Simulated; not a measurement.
# TaC2NH6Cl (doublet): geometry optimisation

Where does this start of TaC2NH6Cl (doublet) end when it is relaxed?

Method: UKS PBE0/def2-SVP; program: unnamed code, Gaussian basis.

20 further runs of the same task are left out: 5 that didn't finish, 15 set aside as unsound or not needed.

### Step 1. The starting structure

11 atoms, charge 0, spin multiplicity 2.

Atoms are counted from 1 here; the program's logs count them from 0.

Bond lengths: C1–N2 1.480 Å, C1–H6 1.128 Å, C1–H7 1.061 Å, C1–H8 1.064 Å, N2–Ta3 1.975 Å, Ta3–C4 2.336 Å, Ta3–Cl5 2.541 Å, C4–H9 1.067 Å, C4–H10 1.069 Å, C4–H11 1.117 Å. Angles: N2–C1–H6 105.3°, N2–C1–H7 107.6°, N2–C1–H8 107.7°, H6–C1–H7 109.9°, H6–C1–H8 112.3°, H7–C1–H8 113.6°, C1–N2–Ta3 120.0°, N2–Ta3–C4 110.0°, N2–Ta3–Cl5 109.3°, C4–Ta3–Cl5 106.9°, Ta3–C4–H9 107.1°, Ta3–C4–H10 107.1°, Ta3–C4–H11 104.4°, H9–C4–H10 115.9°, H9–C4–H11 111.1°, H10–C4–H11 110.5°.

The start is a generated structure. Sticks and bond lists go by distance. No spin-orbit coupling is included. Elements past krypton take def2 core potentials.

### Step 2. The run

The input, in.yaml:

```yaml
crystal:
  periodic: [false, false, false]
  atoms:
    - {symbol: C, position_ang: [-0.328300, -2.439600, 0.284300]}
    - {symbol: N, position_ang: [-0.811500, -1.236100, 0.997400]}
    - {symbol: Ta, position_ang: [0.025000, 0.519700, 0.652300]}
    - {symbol: C, position_ang: [1.740400, 0.292800, -0.916900]}
    - {symbol: Cl, position_ang: [1.091100, 1.377600, 2.793100]}
    - {symbol: H, position_ang: [-0.493300, -2.222800, -0.810500]}
    - {symbol: H, position_ang: [-0.935100, -3.256200, 0.585600]}
    - {symbol: H, position_ang: [0.701200, -2.564300, 0.520700]}
    - {symbol: H, position_ang: [2.149400, 1.265500, -1.076500]}
    - {symbol: H, position_ang: [2.417400, -0.442300, -0.537600]}
    - {symbol: H, position_ang: [1.227800, -0.083400, -1.835300]}
basis:
  gaussian: {orbitals: def2-SVP}
magnetization: {spin_polarized: true, initial_magnetization: 1}
hamiltonian: {xc: pbe0}
relax: {f_tol: 0.01, max_steps: 150}
```

Command:

```sh
$ dft run in.yaml --threads 1 --pin off --events-out ev --progress --plain --max-ram 24576MiB --backend cuda --devices 0, --max-vram 18GiB
```

What it wrote, cut to the lines that bear on the results:

```text
Functional definition: PBE0
  name "PBE0"
  cite "Adamo & Barone, J. Chem. Phys. 110, 6158 (1999) doi:10.1063/1.478522"
  cite "Perdew, Burke & Ernzerhof, Phys. Rev. Lett. 77, 3865 (1996) doi:10.1103/PhysRevLett.77.3865"
  parent pbe
[...]
1336 factors; integrals over basis functions are off by at most 3.9e-4 eV
[...]
mean field -17719.79833716 eV, -651.1905779798 hartree, gradient 3.8e-5 eV, S^2 0.804201; 6 other end points of the search recorded, 0 dependent functions left out
[...]
reference -17719.79837714 eV, -651.1905794493 hartree; 28, 27 occupied and 94, 95 virtual orbitals, 1336 factors
relax step   1: F+E_penalty+E_count = -17719.79833716 eV  Δ(F+E_penalty+E_count) = +0.000e0 eV  max|allowed force component| = 4.836e0 eV/Å  Δτ_max = 0.0000 Å  (95 SCF iters, accepted)
[...]
relax step   4: F+E_penalty+E_count = -17721.78327379 eV  Δ(F+E_penalty+E_count) = -1.961e-1 eV  max|allowed force component| = 8.178e-1 eV/Å  Δτ_max = 0.1983 Å  (47 SCF iters, accepted)
[...]
relax step   7: F+E_penalty+E_count = -17722.07190496 eV  Δ(F+E_penalty+E_count) = -3.820e-2 eV  max|allowed force component| = 4.585e-1 eV/Å  Δτ_max = 0.1927 Å  (47 SCF iters, accepted)
[...]
relax step  10: F+E_penalty+E_count = -17722.11662523 eV  Δ(F+E_penalty+E_count) = -3.680e-3 eV  max|allowed force component| = 6.601e-2 eV/Å  Δτ_max = 0.0338 Å  (41 SCF iters, accepted)
[...]
1336 factors; integrals over basis functions are off by at most 4.3e-4 eV
[...]
mean field -17722.11797392 eV, -651.2758230584 hartree, gradient 2.0e-5 eV, S^2 0.758285; 3 other end points of the search recorded, 0 dependent functions left out
[...]
reference -17722.11801668 eV, -651.2758246298 hartree; 28, 27 occupied and 94, 95 virtual orbitals, 1336 factors
Total energy: -17722.11801668 eV, -651.2758246298 hartree
Atom 0 at    -0.474759    -2.694850     0.446003 Å, force     0.006888     0.006068    -0.001423 eV/Å
Atom 1 at    -0.099399    -1.327784     0.404339 Å, force    -0.004854    -0.004784    -0.001364 eV/Å
Atom 2 at     0.425522     0.343255     0.583210 Å, force    -0.001789     0.001593     0.000697 eV/Å
Atom 3 at     1.861613     0.665286    -0.978206 Å, force     0.002413    -0.007424    -0.001812 eV/Å
Atom 4 at     0.584152     1.222166     2.748617 Å, force     0.000423    -0.001038    -0.002716 eV/Å
Atom 5 at    -0.655121    -3.089313    -0.569150 Å, force    -0.001133    -0.000202     0.001228 eV/Å
Atom 6 at    -1.395479    -2.846292     1.035871 Å, force    -0.001272    -0.000832     0.001105 eV/Å
Atom 7 at     0.319777    -3.309298     0.904155 Å, force    -0.000137     0.000294     0.000035 eV/Å
Atom 8 at     2.442867     1.593298    -0.827399 Å, force    -0.000220    -0.001209    -0.001765 eV/Å
Atom 9 at     2.554141    -0.156763    -1.213379 Å, force    -0.003457     0.006170    -0.000216 eV/Å
Atom 10 at     1.220786     0.811194    -1.877462 Å, force     0.003138     0.001364     0.006230 eV/Å
Dipole moment:    -0.064818    -0.110121    -0.382338 e Å
```

Wall time 66 s (1 × NVIDIA H100 80GB HBM3 with 1 thread of AMD EPYC 7R13 (Zen 3), shared host); peak host memory 5.3 GiB.

Relaxation path: (the energy doesn't fall at every step)

```
step  energy from step 1 (eV)  largest force component (eV/Å)
   1                   0.0000                          4.8358
   2                  -1.5236                          1.3336
   3                  -1.7889                          1.1648
   4                  -1.9849                          0.8178
   5                  -2.1453                          1.1684
   6                  -2.2354                          0.5896
   7                  -2.2736                          0.4585
   8                  -2.2957                          0.5585
   9                  -2.3146                          0.1577
  10                  -2.3183                          0.0660
  11                  -2.3191                          0.0235
  12                  -2.3123                          0.4209
  13                  -2.3195                          0.0108
  14                  -2.3196                          0.0074
```

Distances of close pairs at the start and the end, largest changes first:

```csv
bond,before (Å),after (Å),change (Å)
N2–Ta3,1.975,1.761,-0.215
Ta3–Cl5,2.541,2.342,-0.198
Ta3–C4,2.336,2.146,-0.190
C1–N2,1.480,1.418,-0.062
C1–H7,1.061,1.104,+0.043
C1–H8,1.064,1.104,+0.040
C4–H9,1.067,1.105,+0.038
C4–H10,1.069,1.100,+0.031
```

Mulliken charges at the end point, from the report:

```csv
atom,value (e)
C1,0.06
N2,-0.41
Ta3,0.74
C4,-0.55
Cl5,-0.30
H6,0.05
H7,0.06
H8,0.06
H9,0.09
H10,0.11
H11,0.10
```

At the end: Bond lengths: C1–N2 1.418 Å, C1–H6 1.104 Å, C1–H7 1.104 Å, C1–H8 1.104 Å, N2–Ta3 1.761 Å, Ta3–C4 2.146 Å, Ta3–Cl5 2.342 Å, C4–H9 1.105 Å, C4–H10 1.100 Å, C4–H11 1.114 Å. Angles: N2–C1–H6 111.1°, N2–C1–H7 111.6°, N2–C1–H8 111.0°, H6–C1–H7 107.8°, H6–C1–H8 107.5°, H7–C1–H8 107.6°, C1–N2–Ta3 172.2°, N2–Ta3–C4 105.5°, N2–Ta3–Cl5 118.0°, C4–Ta3–Cl5 124.8°, Ta3–C4–H9 112.3°, Ta3–C4–H10 117.7°, Ta3–C4–H11 102.8°, H9–C4–H10 109.0°, H9–C4–H11 107.6°, H10–C4–H11 106.7°.

### Step 3. Summary of results

```
                  quantity           value
                     steps              14
             energy gained        2.320 eV
shift from the start (rms)         0.706 Å
              total energy  -17722.1180 eV
             dipole moment          1.94 D
                      ⟨S²⟩           0.758
```

What this shows: The bonds of the start are those of the end. N2–Ta3 went from 1.975 to 1.761 Å. No vibrations were run, so this is a stationary point, not a proven minimum, and this spin need not be the ground state's.
